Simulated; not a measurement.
**SiNi: debugging inputs**

The task, for SiNi: alter the input in ways that users do by mistake, and trace each outcome to its cause.

Computed with an electronic-structure code (DFT PBE, scalar-relativistic, plane waves, PAW, unless a step's input says otherwise).

2 further runs of the same task are left out: 1 for a broken database entry, 1 set aside as unsound or not needed. Runs told in other sessions of the task aren't counted.

## 1. The system as given

It takes space group Pmmn (No. 59, orthorhombic). Conventional cell: a = 3.027 Å, b = 3.273 Å, c = 4.698 Å, α = 90.00°, β = 90.00°, γ = 90.00°. Around Si (site symmetry mm2) lie 6 Ni at 2.34 to 2.40 Å and 4 Si at 2.68 Å. Ni (site symmetry mm2) is surrounded by 6 Si at 2.34 to 2.40 Å and 4 Ni at 2.67 Å.

Structure file:

```cif
data_structure
_symmetry_space_group_name_H-M 'P 1'
_symmetry_Int_Tables_number 1
_cell_length_a 3.0266
_cell_length_b 3.2735
_cell_length_c 4.6978
_cell_angle_alpha 90.000
_cell_angle_beta 90.000
_cell_angle_gamma 90.000
_cell_volume 46.54
loop_
_atom_site_label
_atom_site_type_symbol
_atom_site_fract_x
_atom_site_fract_y
_atom_site_fract_z
_atom_site_occupancy
Si1 Si 0.50000 0.50000 0.84230 1
Si2 Si 0.00000 0.00000 0.15770 1
Ni1 Ni 0.50000 0.50000 0.34422 1
Ni2 Ni 0.00000 0.00000 0.65578 1
```

The structure comes from the Crystallography Open Database; it is used as listed.

## 2. The base run, which the others are set against

File input.yaml:

```yaml
crystal:
  lattice:
    - [3.02662, 0.0, 0.0]
    - [0.0, 3.2735, 0.0]
    - [0.0, 0.0, 4.69776]
  atoms:
    - { symbol: Si, position: [0.5, 0.5, 0.8423] }
    - { symbol: Si, position: [0.0, 0.0, 0.1577] }
    - { symbol: Ni, position: [0.5, 0.5, 0.34422] }
    - { symbol: Ni, position: [0.0, 0.0, 0.65578] }
basis:
  ecutwfc: 420
kpoints:
  mp_grid: { grid: [14, 12, 10] }
hamiltonian:
  xc: pbe
scf:
  occupations: { method: gaussian, width: 0.1 }
output:
  forces: true
  stress: true
  eigenvalues: true
  populations: true
  write_density: true
  write_potential: true
  elf: true
  volumetric_format: npy
```

It was run beforehand and gave: -3238.2180 eV/atom at zero smearing, pressure 1.12 GPa, largest force 0.125 eV/Å, no gap on the mesh, in 7 SCF cycles and 23 s.

The trials below also drop the population analysis, and some take a cap on SCF cycles, a coarser mesh or a wider smearing so that they end quickly.

## 3. Trial 1: an altered input

input.yaml, as its differences from that of step 2:

```diff
@@ -11,3 +11,3 @@
 basis:
-  ecutwfc: 420
+  ecutwfc: 110
 kpoints:
@@ -18,2 +18,3 @@
   occupations: { method: gaussian, width: 0.1 }
+  max_iter: 74
 output:
@@ -22,6 +23 @@
   eigenvalues: true
-  populations: true
-  write_density: true
-  write_potential: true
-  elf: true
-  volumetric_format: npy
```

The run is started by

```console
dft run input.yaml --threads 1 --pin off --max-ram 2560MiB --backend cpu --events-out ev --progress --plain --runs-dir out
```

What it wrote, shortened:

```text
Warning: basis.ecutwfc = 110 eV is below the records' recommended 420 eV, and the density's cutoff is lower with it unless basis.ecutrho_ratio is high enough to keep the records' density cutoff: compare with a run at a higher cutoff
Warning: RAYON_NUM_THREADS=1 ignored (pool sized by the plan → 1); use --threads N
[...]
Pseudopotentials: kind: paw
Pseudopotential: Si, paw, valence charge 4, recommended cutoff 420 eV (normal), Si.paw
Pseudopotential: Ni, paw, valence charge 18, recommended cutoff 420 eV (normal), Ni.paw
Functional definition: PBE
[...]
Crystal: 4 atoms, lattice volume = 46.544 Å³
Basis set: ecut = 110 eV, 125 PW (Γ), exchange–correlation on 24×24×36 points (8 copies of the dense FFT grid, shifted against one another)
Bands: 27, of which v1, the nominal top of the filled ones, is band 22 counted from 1 (21 counted from 0)
Symmetry: 8 space group operations
Space group: Pmmn (ITA 59), of the structure as read, at distance tolerance 3.6e-5 Å
k-points: 336 of 1680
[...]
SCF iter   1: F=—  HF=-12644.247349 eV  |F-HF|=—  |Δ(HF+E_count)|=         —  Δρ=1.92e0  dr2=1.22e3  ethr=1.77e-3  ⟨swp⟩=6.0  Hψ=38252  notcnv=0
[...]
SCF iter  12: F=-12160.562338 eV  HF=-12160.562338 eV  |F-HF|=8.55e-10  |Δ(HF+E_count)|=   1.06e-8  Δρ=4.03e-6  dr2=5.63e-9  ethr=2.27e-10  ⟨swp⟩=8.1  Hψ=36065  notcnv=0
[...]
SCF converged after 12 iterations
Free energy (F): -12160.562338 eV
[...]
E sigma→0 (E₀):  -12160.556589 eV
Entropy (-TS):   -0.011497 eV (-2.874 meV/atom)
Fermi energy:    17.276662 eV
[...]
--- Forces (eV/Å), atoms counted from 1 ---
  atom   1  Si    -0.00000000    -0.00000000     0.73898969
  atom   2  Si     0.00000000     0.00000000    -0.73898969
  atom   3  Ni    -0.00000000     0.00000000    -8.43619675
  atom   4  Ni     0.00000000    -0.00000000     8.43619675
[...]
--- Stress (GPa, compression-positive) ---
     -287.863534      -0.000000      -0.000000
       -0.000000     -89.907969      -0.000000
       -0.000000      -0.000000    -181.126550
  P = ⅓ Tr σ = -186.2994 GPa (-1862.994 kbar)
--- Band table (eV; the first three rows and the last of 336) ---
  k-point 0: bands = ["-144.5644", "-144.2387", "-91.7802", "-89.2621", "-88.8503", "-87.7495", "-85.9664", "-84.8843", "-5.2649", "-0.3094", "0.4525", "2.8546", "5.4534", "6.2817", "9.9974", "10.0262", "11.1231", "12.4964", "13.2651", "13.9405", "14.8069", "17.0548", "18.8263", [...]
[...]
```

Run time: 7.7 s. Hardware: 1 thread of Arm Neoverse V2, shared host; peak memory 0.35 GiB.

What went wrong: The run ends without an error, yet its numbers are not those of the crystal and state that were meant. The fault is a cutoff far under the potentials' need. The plane waves can't represent the pseudo-wavefunctions. It gives an energy at zero smearing 198 eV per atom above the sound run's, a pressure of -186.3 GPa against 1.1 and a largest force of 8.44 eV/Å against 0.13. The cure is the recommended cutoff.

## 4. Trial 2

File input.yaml:

```yaml
crystal:
  lattice:
    - [3.02662, 0.0, 0.0]
    - [0.0, 3.2735, 0.0]
    - [0.0, 0.0, 4.69776]
  atoms:
    - { symbol: Si, position: [0.5, 0.5, 0.8423] }
    - { symbol: Si, position: [0.5, 0.5, 0.34422] }
    - { symbol: Ni, position: [0.0, 0.0, 0.1577] }
    - { symbol: Ni, position: [0.0, 0.0, 0.65578] }
basis:
  ecutwfc: 420
kpoints:
  mp_grid: { grid: [14, 12, 10] }
hamiltonian:
  xc: pbe
scf:
  occupations: { method: gaussian, width: 0.1 }
  max_iter: 68
output:
  forces: true
  stress: true
  eigenvalues: true
```

The run is started by

```console
dft run input.yaml --threads 1 --pin off --max-ram 2560MiB --backend cpu --events-out ev --progress --plain --runs-dir out
```

What it wrote, shortened:

```text
Warning: RAYON_NUM_THREADS=1 ignored (pool sized by the plan → 1); use --threads N
[...]
Pseudopotentials: kind: paw
Pseudopotential: Si, paw, valence charge 4, recommended cutoff 420 eV (normal), Si.paw
Pseudopotential: Ni, paw, valence charge 18, recommended cutoff 420 eV (normal), Ni.paw
Functional definition: PBE
[...]
Crystal: 4 atoms, lattice volume = 46.544 Å³
Basis set: ecut = 420 eV, 915 PW (Γ), exchange–correlation on 48×48×64 points (8 copies of the dense FFT grid, shifted against one another)
Bands: 27, of which v1, the nominal top of the filled ones, is band 22 counted from 1 (21 counted from 0)
Symmetry: 4 space group operations
Space group: Pmm2 (ITA 25), of the structure as read, at distance tolerance 3.6e-5 Å
k-points: 336 of 1680 (time reversal used)
[...]
SCF iter   1: F=—  HF=-12951.442548 eV  |F-HF|=—  |Δ(HF+E_count)|=         —  Δρ=7.80e-3  dr2=5.98e-3  ethr=1.77e-3  ⟨swp⟩=5.4  Hψ=38609  notcnv=0
[...]
SCF iter   7: F=-12951.439567 eV  HF=-12951.439567 eV  |F-HF|=1.81e-8  |Δ(HF+E_count)|=   1.43e-8  Δρ=6.59e-6  dr2=1.58e-8  ethr=2.27e-10  ⟨swp⟩=6.2  Hψ=36311  notcnv=0
[...]
SCF converged after 7 iterations
Free energy (F): -12951.439567 eV
[...]
E sigma→0 (E₀):  -12951.433540 eV
Entropy (-TS):   -0.012052 eV (-3.013 meV/atom)
Fermi energy:    15.529591 eV
[...]
--- Forces (eV/Å), atoms counted from 1 ---
  atom   1  Si     0.00000000    -0.00000000     0.81797948
  atom   2  Si     0.00000000    -0.00000000     0.55769003
  atom   3  Ni    -0.00000000     0.00000000    -0.81200498
  atom   4  Ni    -0.00000000     0.00000000    -0.56368220
[...]
--- Stress (GPa, compression-positive) ---
       -5.220962       0.000000      -0.000000
        0.000000      -2.196993      -0.000000
       -0.000000      -0.000000      27.946218
  P = ⅓ Tr σ = 6.8428 GPa (68.428 kbar)
--- Band table (eV; the first three rows and the last of 336) ---
[... band rows left out ...]
[...]
```

It took 29 s on 1 thread of Arm Neoverse V2, shared host; peak memory 0.56 GiB.

Cause: The run finishes without an error. The fault is two atoms' positions swapped. Two unlike atoms sit on each other's sites. It gives an energy at zero smearing 360 meV per atom above the sound run's, a pressure of 6.8 GPa against 1.1 and a largest force of 0.82 eV/Å against 0.13. Remedy: the atoms on their own sites.

## 5. Trial 3

input.yaml, as its differences from that of step 2:

```diff
@@ -13,3 +13,3 @@
 kpoints:
-  mp_grid: { grid: [14, 12, 10] }
+  mp_grid: { grid: [1, 1, 1] }
 hamiltonian:
@@ -22,6 +22 @@
   eigenvalues: true
-  populations: true
-  write_density: true
-  write_potential: true
-  elf: true
-  volumetric_format: npy
```

The run is started by

```console
dft run input.yaml --threads 1 --pin off --max-ram 2560MiB --backend cpu --events-out ev --progress --plain --runs-dir out
```

What it wrote, shortened:

```text
Warning: RAYON_NUM_THREADS=1 ignored (pool sized by the plan → 1); use --threads N
[...]
Pseudopotentials: kind: paw
Pseudopotential: Si, paw, valence charge 4, recommended cutoff 420 eV (normal), Si.paw
Pseudopotential: Ni, paw, valence charge 18, recommended cutoff 420 eV (normal), Ni.paw
Functional definition: PBE
[...]
Crystal: 4 atoms, lattice volume = 46.544 Å³
Basis set: ecut = 420 eV, 915 PW (Γ), exchange–correlation on 48×48×64 points (8 copies of the dense FFT grid, shifted against one another)
Bands: 27, of which v1, the nominal top of the filled ones, is band 22 counted from 1 (21 counted from 0)
Symmetry: 8 space group operations
Space group: Pmmn (ITA 59), of the structure as read, at distance tolerance 3.6e-5 Å
k-points: 1
[...]
SCF iter   1: F=—  HF=-12950.679299 eV  |F-HF|=—  |Δ(HF+E_count)|=         —  Δρ=1.28e-1  dr2=6.92e0  ethr=1.77e-3  ⟨swp⟩=5.0  Hψ=107  notcnv=0
[...]
SCF iter  10: F=-12949.661734 eV  HF=-12949.661734 eV  |F-HF|=4.06e-10  |Δ(HF+E_count)|=   5.62e-9  Δρ=1.32e-6  dr2=5.65e-10  ethr=8.07e-11  ⟨swp⟩=3.0  Hψ=95  notcnv=0
[...]
SCF converged after 10 iterations
Free energy (F): -12949.661734 eV
[...]
E sigma→0 (E₀):  -12949.661734 eV
Fermi energy:    15.714703 eV
[...]
--- Forces (eV/Å), atoms counted from 1 ---
  atom   1  Si    -0.00000000    -0.00000000     0.12282094
  atom   2  Si    -0.00000000    -0.00000000    -0.12282094
  atom   3  Ni     0.00000000     0.00000000    -0.91537946
  atom   4  Ni    -0.00000000     0.00000000     0.91537946
[...]
--- Stress (GPa, compression-positive) ---
      -89.008405      -0.000000       0.000000
       -0.000000      52.034382       0.000000
        0.000000       0.000000      20.968817
  P = ⅓ Tr σ = -5.3351 GPa (-53.351 kbar)
--- Band table (eV) ---
  k-point 0: bands = ["-86.7883", "-86.7793", "-47.3938", "-47.3666", "-47.1842", "-47.1474", "-47.1331", "-47.1031", "1.6548", "7.5854", "9.3289", "12.4337", "12.7982", "13.7074", "13.7546", "14.1256", "14.2045", "14.2202", "14.5367", "14.8705", "14.9103", "15.0883", "16.3411", [...]
```

It took 0.5 s on 1 thread of Arm Neoverse V2, shared host; peak memory 0.26 GiB.

What went wrong: The run ends without an error, yet its numbers are not those of the crystal and state that were meant. The fault is one k-point for a metal. One point can't sample a Fermi surface. It gives an energy at zero smearing 803 meV per atom above the sound run's, a pressure of -5.3 GPa against 1.1, a largest force of 0.92 eV/Å against 0.13 and a gap of 1.25 eV where the sound run has none. Remedy: a converged mesh.

## 6. Trial 4: an altered input

input.yaml, as its differences from that of step 2:

```diff
@@ -18,2 +18,4 @@
   occupations: { method: gaussian, width: 0.1 }
+  max_iter: 12
+  convergence: { dr2_threshold: "1e-19 eV" }
 output:
@@ -22,6 +24 @@
   eigenvalues: true
-  populations: true
-  write_density: true
-  write_potential: true
-  elf: true
-  volumetric_format: npy
```

The run is started by

```console
dft run input.yaml --threads 1 --pin off --max-ram 2560MiB --backend cpu --events-out ev --progress --plain --runs-dir out
```

What it wrote:

```text
Warning: RAYON_NUM_THREADS=1 ignored (pool sized by the plan → 1); use --threads N
Engine: dft, aarch64-unknown-linux-gnu
Pseudopotentials: kind: paw
Pseudopotential: Si, paw, valence charge 4, recommended cutoff 420 eV (normal), Si.paw
Pseudopotential: Ni, paw, valence charge 18, recommended cutoff 420 eV (normal), Ni.paw
Functional definition: PBE
  parameter kappa = 0.804
  parameter beta = 0.06672455060314922
  exchange = pbe_x(kappa = kappa, mu = beta*pi^2/3)
  correlation = pbe_c(beta = beta)
Crystal: 4 atoms, lattice volume = 46.544 Å³
Basis set: ecut = 420 eV, 915 PW (Γ), exchange–correlation on 48×48×64 points (8 copies of the dense FFT grid, shifted against one another)
Bands: 27, of which v1, the nominal top of the filled ones, is band 22 counted from 1 (21 counted from 0)
Symmetry: 8 space group operations
Space group: Pmmn (ITA 59), of the structure as read, at distance tolerance 3.6e-5 Å
k-points: 336 of 1680
Non-local potential: Si, projectors of the file, l = 0: 2, l = 1: 2, l = 2: 2
Non-local potential: Ni, projectors of the file, l = 0: 3, l = 1: 2, l = 2: 3, l = 3: 1
PAW form: soft (Blöchl's): semilocal exchange-correlation on the pseudo side does not see the compensation charge
PAW one-centre angular grid: Si, 110 points (default); XC on 64 Gauss nodes
PAW one-centre angular grid: Ni, 590 points (default); XC on 64 Gauss nodes
Initial density: superposition of atomic densities (neutral atoms: chi_scale 0, normalization atom), corrected by the library's trained network
Initial wavefunctions: pseudopotential atomic-orbital guess
Functional: x = pbe(κ = 0.804, μ = 0.2195149727645171), c = pbe(β = 0.06672455060314922)
SCF iter   1: F=—  HF=-12952.876466 eV  |F-HF|=—  |Δ(HF+E_count)|=         —  Δρ=4.84e-3  dr2=4.25e-3  ethr=1.77e-3  ⟨swp⟩=5.3  Hψ=38059  notcnv=0
preconditioner: auto → Kerker (q_TF=auto, 2.703 Å⁻¹)  [metal: Δε(μ)=0.012 eV  Ē_g=7.404 eV  σ=0.100 eV  W_gap=0.07  n_scr=16 (ndim 8)  ℏωp=28.8 eV  f_vac=0.000  D(μ)=1.20/eV (n_scr^D=6)]
SCF iter   2: F=—  HF=-12952.875536 eV  |F-HF|=—  |Δ(HF+E_count)|=   9.30e-4  Δρ=2.38e-3  dr2=1.37e-3  ethr=9.66e-6  ⟨swp⟩=2.0  Hψ=15859  notcnv=0
SCF iter   3: F=—  HF=-12952.875227 eV  |F-HF|=—  |Δ(HF+E_count)|=   3.09e-4  Δρ=7.23e-4  dr2=1.98e-4  ethr=3.12e-6  ⟨swp⟩=2.4  Hψ=13426  notcnv=0
SCF iter   4: F=—  HF=-12952.875195 eV  |F-HF|=—  |Δ(HF+E_count)|=   3.25e-5  Δρ=1.78e-4  dr2=1.93e-5  ethr=4.50e-7  ⟨swp⟩=2.6  Hψ=15246  notcnv=0
SCF iter   5: F=—  HF=-12952.875189 eV  |F-HF|=—  |Δ(HF+E_count)|=   6.25e-6  Δρ=6.90e-5  dr2=2.00e-6  ethr=4.40e-8  ⟨swp⟩=2.0  Hψ=13261  notcnv=0
SCF iter   6: F=—  HF=-12952.875185 eV  |F-HF|=—  |Δ(HF+E_count)|=   3.87e-6  Δρ=1.32e-5  dr2=1.29e-7  ethr=4.54e-9  ⟨swp⟩=1.2  Hψ=9122  notcnv=0
SCF iter   7: F=—  HF=-12952.875185 eV  |F-HF|=—  |Δ(HF+E_count)|=   1.96e-8  Δρ=4.00e-6  dr2=4.54e-9  ethr=2.94e-10  ⟨swp⟩=2.1  Hψ=13763  notcnv=0
SCF iter   8: F=—  HF=-12952.875185 eV  |F-HF|=—  |Δ(HF+E_count)|=  4.53e-10  Δρ=8.35e-7  dr2=3.18e-10  ethr=1.03e-11  ⟨swp⟩=2.1  Hψ=14801  notcnv=0
SCF iter   9: F=—  HF=-12952.875185 eV  |F-HF|=—  |Δ(HF+E_count)|=  3.09e-11  Δρ=3.51e-7  dr2=5.03e-11  ethr=7.23e-13 (applied; sched 1.00e-12)  ⟨swp⟩=1.4  Hψ=10663  notcnv=0
SCF iter  10: F=—  HF=-12952.875185 eV  |F-HF|=—  |Δ(HF+E_count)|=  5.46e-12  Δρ=4.88e-8  dr2=1.05e-12  ethr=1.00e-12  ⟨swp⟩=3.3  Hψ=28834  notcnv=0
SCF iter  11: F=—  HF=-12952.875185 eV  |F-HF|=—  |Δ(HF+E_count)|=  1.82e-12  Δρ=1.20e-8  dr2=3.82e-14  ethr=1.00e-12  ⟨swp⟩=1.0  Hψ=24847  notcnv=0
SCF iter  12: F=—  HF=-12952.875185 eV  |F-HF|=—  |Δ(HF+E_count)|=  1.82e-12  Δρ=3.62e-9  dr2=4.07e-15  ethr=1.00e-12  ⟨swp⟩=1.0  Hψ=26231  notcnv=0
Error: did not converge after 12 iterations: dr2 = 4.07e-15 (threshold 1.00e-19), under the density mixer `msr1`, which `scf.mixing.algorithm: auto` chose by the deck's other keys (type `scf.mixing.algorithm: msr1` to keep it); raise `scf.max_iter`, which need not help a stalled SCF, or adjust the mixing (`scf.mixing`) or, under a smearing, its width (`scf.occupations.width`, in either direction: another width is another result); this SCF holds its density and magnetisation to the symmetry operations that it keeps, and cannot end on a state that breaks one of them: if the state sought breaks one, re-run with `crystal.symmetry.detect: false`, without `crystal.symmetry.time_reversal: true`, on a non-collinear deck whose state breaks time reversal, with `crystal.symmetry.time_reversal: false` beside it (there exact exchange or a DFT+U term alone can polarise the run; a magnetic state wants starting moments), where the deck allows it (that run may end on another state, and need not converge either); this run sums exchange and correlation on more points than the dense box has (`basis.xc_grid`), where a deck that converges on the dense box may not converge: try another level (where the key is left out runs that use forces, runs that use the stress, dielectric runs by a finite field, finite-displacement phonons, runs of phonons.displacement_patterns under a GGA or a meta-GGA, phonons by method: dfpt, dielectric runs by the response, runs on support functions, runs on PAW files under a meta-GGA or a hybrid on one, runs at kind: all_electron or under a hybrid on a GGA, runs under a text's formulas of a gradient, and runs on PAW files that evaluate rPW86 or Becke's exchange or LYP's correlation can take a finer level, which can go by the root key accuracy; a number is taken as typed), or, where it is served, `1`, the dense box, on which forces and the stress change with where the atoms sit on the grid; a lower level also moves a field's Born charges, by the response (dielectric, § Limitations, in the input reference) or by a finite field; under a meta-GGA, try another mixer (`scf.mixing.algorithm: anderson` or `broyden`); mind that the stability of the state on which such a run converges can go unchecked at the default of `scf.lower_state_search`; see `basis.xc_grid`, Limitations — the other mixer that `auto` picks from is left to try (`scf.mixing.algorithm: broyden`); it can need more iterations, either can converge an SCF that the other leaves open, and the two can end on different states; the input reference at `scf.mixing.algorithm` says more, and from which start to try it
```

It took 24 s on 1 thread of Arm Neoverse V2, shared host; peak memory 0.53 GiB.

What went wrong: The run ended without meeting its threshold. The fault is an SCF threshold too tight for the iterations allowed. The residual can't fall so far within the iterations allowed. The cure is the default threshold.

## 7. Summary of results

| quantity | value |
| --- | --- |
| trial 1 | a cutoff far under the potentials' need: converged, wrong result |
| trial 2 | two atoms' positions swapped: converged, wrong result |
| trial 3 | one k-point for a metal: converged, wrong result |
| trial 4 | an SCF threshold too tight for the iterations allowed: not converged |

**Reading.** Of the 4 altered inputs in this session: 1 not converged or ended by an error and 3 finished with a wrong result. Those that finish are the dangerous kind: their numbers look like results, and only the log's warnings or a comparison with a sound run give them away. Spin polarisation is off in the runs that give these values; a magnetic solution could lie lower.
